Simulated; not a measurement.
## Molecular dynamics of Ca4Ag3O8

input.yaml

```yaml
accuracy: low
crystal:
  lattice:
    - [3.502999, -4.644204, 0.0]
    - [3.502999, 4.644204, 0.0]
    - [0.0, 0.0, 6.966868]
  atoms:
    - { symbol: Ca, position: [0.0, 0.0, 0.0] }
    - { symbol: Ca, position: [0.5, 0.5, 0.0] }
    - { symbol: Ag, position: [0.5, 0.0, 0.25] }
    - { symbol: O, position: [0.75, 0.25, 0.0704434] }
    - { symbol: O, position: [0.75, 0.75, 0.25] }
    - { symbol: O, position: [0.25, 0.25, 0.25] }
    - { symbol: O, position: [0.25, 0.75, 0.4295566] }
    - { symbol: Ca, position: [0.0, 0.0, 0.5] }
    - { symbol: Ca, position: [0.5, 0.5, 0.5] }
    - { symbol: Ag, position: [0.5, 0.0, 0.75] }
    - { symbol: Ag, position: [0.0, 0.5, 0.75] }
    - { symbol: O, position: [0.75, 0.25, 0.5704434] }
    - { symbol: O, position: [0.75, 0.75, 0.75] }
    - { symbol: O, position: [0.25, 0.25, 0.75] }
    - { symbol: O, position: [0.25, 0.75, 0.9295566] }
basis:
  ecutwfc: 420.0
kpoints:
  mp_grid: { grid: [2, 2, 2] }
hamiltonian:
  xc: pbe
scf:
  occupations: { method: fermi_dirac, width: 0.05 }
  lower_state_search: "off"
md:
  timestep: 1
  n_steps: 80
  ensemble: nvt_nose_hoover
  temperature: 900.0
  initial_velocities: maxwell_boltzmann
  seed: 367436
  nose_hoover: { tau: 50.0, chain_length: 1 }
```

Command:

```bash
$ dft run input.yaml --threads 1 --pin off --max-ram 3072MiB --backend cpu --events-out ev --progress --plain --runs-dir out
```

It starts from an unrelaxed structure (largest force component 1.80 eV/Å).

Output, in part (step lines):

```
md step     0: t =     0.00 fs  T =   900.0 K  F+E_penalty+E_count = -34581.66775942 eV  E_kin = 1.628676 eV  conserved = -34580.03908343 eV  (12 SCF iters)
md step     1: t =     1.00 fs  T =   890.8 K  F+E_penalty+E_count = -34581.65112825 eV  E_kin = 1.612072 eV  conserved = -34580.03905784 eV  (12 SCF iters)
md step     2: t =     2.00 fs  T =   881.9 K  F+E_penalty+E_count = -34581.63497462 eV  E_kin = 1.595958 eV  conserved = -34580.03903255 eV  (12 SCF iters)
md step     3: t =     3.00 fs  T =   873.5 K  F+E_penalty+E_count = -34581.61968497 eV  E_kin = 1.580734 eV  conserved = -34580.03900731 eV  (14 SCF iters)
md step     4: t =     4.00 fs  T =   865.8 K  F+E_penalty+E_count = -34581.60565511 eV  E_kin = 1.566805 eV  conserved = -34580.03898261 eV  (14 SCF iters)
md step     5: t =     5.00 fs  T =   859.1 K  F+E_penalty+E_count = -34581.59328259 eV  E_kin = 1.554579 eV  conserved = -34580.03895932 eV  (4 SCF iters)
md step     6: t =     6.00 fs  T =   853.5 K  F+E_penalty+E_count = -34581.58295605 eV  E_kin = 1.544452 eV  conserved = -34580.03893796 eV  (4 SCF iters)
md step     7: t =     7.00 fs  T =   849.2 K  F+E_penalty+E_count = -34581.57504160 eV  E_kin = 1.536797 eV  conserved = -34580.03892004 eV  (3 SCF iters)
md step     8: t =     8.00 fs  T =   846.5 K  F+E_penalty+E_count = -34581.56986681 eV  E_kin = 1.531944 eV  conserved = -34580.03890665 eV  (5 SCF iters)
md step     9: t =     9.00 fs  T =   845.6 K  F+E_penalty+E_count = -34581.56770414 eV  E_kin = 1.530171 eV  conserved = -34580.03889812 eV  (3 SCF iters)
md step    10: t =    10.00 fs  T =   846.4 K  F+E_penalty+E_count = -34581.56875545 eV  E_kin = 1.531680 eV  conserved = -34580.03889527 eV  (14 SCF iters)
md step    11: t =    11.00 fs  T =   849.1 K  F+E_penalty+E_count = -34581.57314077 eV  E_kin = 1.536590 eV  conserved = -34580.03889835 eV  (6 SCF iters)
md step    12: t =    12.00 fs  T =   853.7 K  F+E_penalty+E_count = -34581.58089171 eV  E_kin = 1.544932 eV  conserved = -34580.03890730 eV  (4 SCF iters)
md step    13: t =    13.00 fs  T =   860.2 K  F+E_penalty+E_count = -34581.59194579 eV  E_kin = 1.556637 eV  conserved = -34580.03892319 eV  (5 SCF iters)
md step    14: t =    14.00 fs  T =   868.4 K  F+E_penalty+E_count = -34581.60613693 eV  E_kin = 1.571532 eV  conserved = -34580.03894814 eV  (3 SCF iters)
md step    15: t =    15.00 fs  T =   878.3 K  F+E_penalty+E_count = -34581.62318086 eV  E_kin = 1.589322 eV  conserved = -34580.03898189 eV  (4 SCF iters)
md step    16: t =    16.00 fs  T =   889.4 K  F+E_penalty+E_count = -34581.64265778 eV  E_kin = 1.609575 eV  conserved = -34580.03902526 eV  (4 SCF iters)
md step    17: t =    17.00 fs  T =   901.7 K  F+E_penalty+E_count = -34581.66399576 eV  E_kin = 1.631704 eV  conserved = -34580.03908040 eV  (5 SCF iters)
md step    18: t =    18.00 fs  T =   914.5 K  F+E_penalty+E_count = -34581.68645816 eV  E_kin = 1.654953 eV  conserved = -34580.03914789 eV  (5 SCF iters)
md step    19: t =    19.00 fs  T =   927.5 K  F+E_penalty+E_count = -34581.70913650 eV  E_kin = 1.678397 eV  conserved = -34580.03922765 eV  (3 SCF iters)
md step    20: t =    20.00 fs  T =   939.9 K  F+E_penalty+E_count = -34581.73095093 eV  E_kin = 1.700935 eV  conserved = -34580.03932004 eV  (13 SCF iters)
md step    21: t =    21.00 fs  T =   951.2 K  F+E_penalty+E_count = -34581.75066101 eV  E_kin = 1.721307 eV  conserved = -34580.03942437 eV  (5 SCF iters)
md step    22: t =    22.00 fs  T =   960.5 K  F+E_penalty+E_count = -34581.76689032 eV  E_kin = 1.738120 eV  conserved = -34580.03953682 eV  (4 SCF iters)
md step    23: t =    23.00 fs  T =   967.0 K  F+E_penalty+E_count = -34581.77816925 eV  E_kin = 1.749891 eV  conserved = -34580.03965284 eV  (4 SCF iters)
md step    24: t =    24.00 fs  T =   969.9 K  F+E_penalty+E_count = -34581.78299977 eV  E_kin = 1.755114 eV  conserved = -34580.03976776 eV  (4 SCF iters)
md step    25: t =    25.00 fs  T =   968.3 K  F+E_penalty+E_count = -34581.77994588 eV  E_kin = 1.752354 eV  conserved = -34580.03987412 eV  (4 SCF iters)
md step    26: t =    26.00 fs  T =   961.7 K  F+E_penalty+E_count = -34581.76775085 eV  E_kin = 1.740364 eV  conserved = -34580.03996212 eV  (4 SCF iters)
md step    27: t =    27.00 fs  T =   949.5 K  F+E_penalty+E_count = -34581.74547929 eV  E_kin = 1.718230 eV  conserved = -34580.04002170 eV  (5 SCF iters)
md step    28: t =    28.00 fs  T =   931.4 K  F+E_penalty+E_count = -34581.71267714 eV  E_kin = 1.685528 eV  conserved = -34580.04004121 eV  (6 SCF iters)
md step    29: t =    29.00 fs  T =   907.6 K  F+E_penalty+E_count = -34581.66953587 eV  E_kin = 1.642490 eV  conserved = -34580.04001006 eV  (5 SCF iters)
md step    30: t =    30.00 fs  T =   878.7 K  F+E_penalty+E_count = -34581.61703999 eV  E_kin = 1.590143 eV  conserved = -34580.03991995 eV  (12 SCF iters)
md step    31: t =    31.00 fs  T =   845.7 K  F+E_penalty+E_count = -34581.55706929 eV  E_kin = 1.530412 eV  conserved = -34580.03976821 eV  (7 SCF iters)
md step    32: t =    32.00 fs  T =   810.2 K  F+E_penalty+E_count = -34581.49242408 eV  E_kin = 1.466131 eV  conserved = -34580.03956037 eV  (4 SCF iters)
md step    33: t =    33.00 fs  T =   774.2 K  F+E_penalty+E_count = -34581.42674259 eV  E_kin = 1.400966 eV  conserved = -34580.03930808 eV  (3 SCF iters)
md step    34: t =    34.00 fs  T =   740.0 K  F+E_penalty+E_count = -34581.36429032 eV  E_kin = 1.339194 eV  conserved = -34580.03903270 eV  (4 SCF iters)
md step    35: t =    35.00 fs  T =   710.3 K  F+E_penalty+E_count = -34581.30962177 eV  E_kin = 1.285368 eV  conserved = -34580.03876326 eV  (3 SCF iters)
md step    36: t =    36.00 fs  T =   687.4 K  F+E_penalty+E_count = -34581.26713947 eV  E_kin = 1.243883 eV  conserved = -34580.03853144 eV  (4 SCF iters)
md step    37: t =    37.00 fs  T =   673.3 K  F+E_penalty+E_count = -34581.24060675 eV  E_kin = 1.218491 eV  conserved = -34580.03836788 eV  (3 SCF iters)
md step    38: t =    38.00 fs  T =   669.7 K  F+E_penalty+E_count = -34581.23269020 eV  E_kin = 1.211855 eV  conserved = -34580.03829560 eV  (4 SCF iters)
md step    39: t =    39.00 fs  T =   677.0 K  F+E_penalty+E_count = -34581.24461417 eV  E_kin = 1.225209 eV  conserved = -34580.03832503 eV  (3 SCF iters)
md step    40: t =    40.00 fs  T =   695.3 K  F+E_penalty+E_count = -34581.27599382 eV  E_kin = 1.258193 eV  conserved = -34580.03845300 eV  (12 SCF iters)
md step    41: t =    41.00 fs  T =   723.3 K  F+E_penalty+E_count = -34581.32487915 eV  E_kin = 1.308891 eV  conserved = -34580.03866352 eV  (5 SCF iters)
md step    42: t =    42.00 fs  T =   759.3 K  F+E_penalty+E_count = -34581.38799992 eV  E_kin = 1.374070 eV  conserved = -34580.03893010 eV  (4 SCF iters)
md step    43: t =    43.00 fs  T =   801.0 K  F+E_penalty+E_count = -34581.46116192 eV  E_kin = 1.449563 eV  conserved = -34580.03922104 eV  (4 SCF iters)
md step    44: t =    44.00 fs  T =   845.9 K  F+E_penalty+E_count = -34581.53972161 eV  E_kin = 1.530736 eV  conserved = -34580.03950481 eV  (4 SCF iters)
md step    45: t =    45.00 fs  T =   891.3 K  F+E_penalty+E_count = -34581.61906222 eV  E_kin = 1.612957 eV  conserved = -34580.03975533 eV  (4 SCF iters)
md step    46: t =    46.00 fs  T =   935.0 K  F+E_penalty+E_count = -34581.69500683 eV  E_kin = 1.692009 eV  conserved = -34580.03995308 eV  (5 SCF iters)
md step    47: t =    47.00 fs  T =   975.0 K  F+E_penalty+E_count = -34581.76412804 eV  E_kin = 1.764400 eV  conserved = -34580.04008579 eV  (5 SCF iters)
md step    48: t =    48.00 fs  T =  1009.9 K  F+E_penalty+E_count = -34581.82393535 eV  E_kin = 1.827561 eV  conserved = -34580.04014990 eV  (4 SCF iters)
md step    49: t =    49.00 fs  T =  1038.8 K  F+E_penalty+E_count = -34581.87294346 eV  E_kin = 1.879916 eV  conserved = -34580.04014951 eV  (3 SCF iters)
md step    50: t =    50.00 fs  T =  1061.5 K  F+E_penalty+E_count = -34581.91063707 eV  E_kin = 1.920865 eV  conserved = -34580.04009287 eV  (12 SCF iters)
md step    51: t =    51.00 fs  T =  1077.9 K  F+E_penalty+E_count = -34581.93735516 eV  E_kin = 1.950666 eV  conserved = -34580.03999174 eV  (4 SCF iters)
md step    52: t =    52.00 fs  T =  1088.8 K  F+E_penalty+E_count = -34581.95411862 eV  E_kin = 1.970271 eV  conserved = -34580.03986104 eV  (4 SCF iters)
md step    53: t =    53.00 fs  T =  1094.8 K  F+E_penalty+E_count = -34581.96242525 eV  E_kin = 1.981126 eV  conserved = -34580.03971444 eV  (5 SCF iters)
md step    54: t =    54.00 fs  T =  1096.9 K  F+E_penalty+E_count = -34581.96403510 eV  E_kin = 1.984954 eV  conserved = -34580.03956483 eV  (4 SCF iters)
md step    55: t =    55.00 fs  T =  1096.1 K  F+E_penalty+E_count = -34581.96076787 eV  E_kin = 1.983549 eV  conserved = -34580.03942572 eV  (4 SCF iters)
md step    56: t =    56.00 fs  T =  1093.4 K  F+E_penalty+E_count = -34581.95433364 eV  E_kin = 1.978610 eV  conserved = -34580.03930580 eV  (5 SCF iters)
md step    57: t =    57.00 fs  T =  1089.5 K  F+E_penalty+E_count = -34581.94621323 eV  E_kin = 1.971619 eV  conserved = -34580.03920806 eV  (4 SCF iters)
md step    58: t =    58.00 fs  T =  1085.2 K  F+E_penalty+E_count = -34581.93759447 eV  E_kin = 1.963773 eV  conserved = -34580.03913215 eV  (4 SCF iters)
md step    59: t =    59.00 fs  T =  1080.9 K  F+E_penalty+E_count = -34581.92936012 eV  E_kin = 1.955966 eV  conserved = -34580.03907626 eV  (4 SCF iters)
md step    60: t =    60.00 fs  T =  1076.9 K  F+E_penalty+E_count = -34581.92211413 eV  E_kin = 1.948815 eV  conserved = -34580.03903786 eV  (12 SCF iters)
md step    61: t =    61.00 fs  T =  1073.5 K  F+E_penalty+E_count = -34581.91622907 eV  E_kin = 1.942705 eV  conserved = -34580.03901209 eV  (4 SCF iters)
md step    62: t =    62.00 fs  T =  1070.8 K  F+E_penalty+E_count = -34581.91189935 eV  E_kin = 1.937843 eV  conserved = -34580.03899554 eV  (4 SCF iters)
md step    63: t =    63.00 fs  T =  1068.9 K  F+E_penalty+E_count = -34581.90918795 eV  E_kin = 1.934297 eV  conserved = -34580.03898828 eV  (4 SCF iters)
md step    64: t =    64.00 fs  T =  1067.6 K  F+E_penalty+E_count = -34581.90805927 eV  E_kin = 1.932036 eV  conserved = -34580.03898937 eV  (4 SCF iters)
md step    65: t =    65.00 fs  T =  1067.0 K  F+E_penalty+E_count = -34581.90839425 eV  E_kin = 1.930944 eV  conserved = -34580.03899761 eV  (4 SCF iters)
md step    66: t =    66.00 fs  T =  1067.0 K  F+E_penalty+E_count = -34581.90998861 eV  E_kin = 1.930816 eV  conserved = -34580.03901540 eV  (3 SCF iters)
md step    67: t =    67.00 fs  T =  1067.3 K  F+E_penalty+E_count = -34581.91253606 eV  E_kin = 1.931343 eV  conserved = -34580.03904464 eV  (4 SCF iters)
md step    68: t =    68.00 fs  T =  1067.7 K  F+E_penalty+E_count = -34581.91560052 eV  E_kin = 1.932086 eV  conserved = -34580.03908647 eV  (4 SCF iters)
md step    69: t =    69.00 fs  T =  1067.9 K  F+E_penalty+E_count = -34581.91858240 eV  E_kin = 1.932442 eV  conserved = -34580.03914489 eV  (4 SCF iters)
md step    70: t =    70.00 fs  T =  1067.4 K  F+E_penalty+E_count = -34581.92068355 eV  E_kin = 1.931608 eV  conserved = -34580.03922397 eV  (13 SCF iters)
md step    71: t =    71.00 fs  T =  1065.7 K  F+E_penalty+E_count = -34581.92087715 eV  E_kin = 1.928562 eV  conserved = -34580.03932424 eV  (4 SCF iters)
md step    72: t =    72.00 fs  T =  1062.1 K  F+E_penalty+E_count = -34581.91788939 eV  E_kin = 1.922038 eV  conserved = -34580.03944480 eV  (4 SCF iters)
md step    73: t =    73.00 fs  T =  1055.8 K  F+E_penalty+E_count = -34581.91020311 eV  E_kin = 1.910538 eV  conserved = -34580.03958442 eV  (5 SCF iters)
md step    74: t =    74.00 fs  T =  1045.7 K  F+E_penalty+E_count = -34581.89609609 eV  E_kin = 1.892368 eV  conserved = -34580.03973884 eV  (4 SCF iters)
md step    75: t =    75.00 fs  T =  1031.0 K  F+E_penalty+E_count = -34581.87372796 eV  E_kin = 1.865735 eV  conserved = -34580.03989888 eV  (5 SCF iters)
md step    76: t =    76.00 fs  T =  1010.6 K  F+E_penalty+E_count = -34581.84128747 eV  E_kin = 1.828894 eV  conserved = -34580.04004991 eV  (5 SCF iters)
md step    77: t =    77.00 fs  T =   983.8 K  F+E_penalty+E_count = -34581.79720525 eV  E_kin = 1.780362 eV  conserved = -34580.04017274 eV  (4 SCF iters)
md step    78: t =    78.00 fs  T =   950.0 K  F+E_penalty+E_count = -34581.74043012 eV  E_kin = 1.719190 eV  conserved = -34580.04024489 eV  (4 SCF iters)
md step    79: t =    79.00 fs  T =   909.2 K  F+E_penalty+E_count = -34581.67075611 eV  E_kin = 1.645287 eV  conserved = -34580.04024212 eV  (5 SCF iters)
md step    80: t =    80.00 fs  T =   861.9 K  F+E_penalty+E_count = -34581.58916898 eV  E_kin = 1.559757 eV  conserved = -34580.04014169 eV  (12 SCF iters)
```

The run went to its last step. The conserved energy stayed within 0.077 meV per atom of its start (net change -0.071 meV per atom), so the integration is sound. The mean temperature of the second half is 12 % above the set value. A run of 0.08 ps of so small a system gives no equilibrium averages. Limits of this set-up: coarse k mesh, odd electron count without spin, low accuracy level.

Mean squared displacements from the first frame to the last, about the centre of mass: Ca 0.04 Å², Ag 0.01 Å², O 0.25 Å².

Last frame:

```xyz
15
Lattice="3.5030 -4.6442 0.0000 3.5030 4.6442 0.0000 0.0000 0.0000 6.9669" Properties=species:S:1:pos:R:3
Ca 0.283 0.073 -0.055
Ca 3.744 -0.003 -0.006
Ag 1.603 -2.334 1.836
O 2.838 -2.282 0.022
O 5.384 -0.182 1.770
O 1.847 0.164 1.796
O 4.006 2.386 3.893
Ca -0.069 -0.037 3.418
Ca 3.531 0.018 3.361
Ag 1.772 -2.345 5.261
Ag 1.721 2.317 5.141
O 3.332 -2.279 3.933
O 5.130 -0.173 5.180
O 1.743 0.251 5.187
O 3.606 2.254 6.402
```

The run took 8.3 min on 1 thread of Arm Neoverse V1 (shared host), peak memory 0.59 GiB.
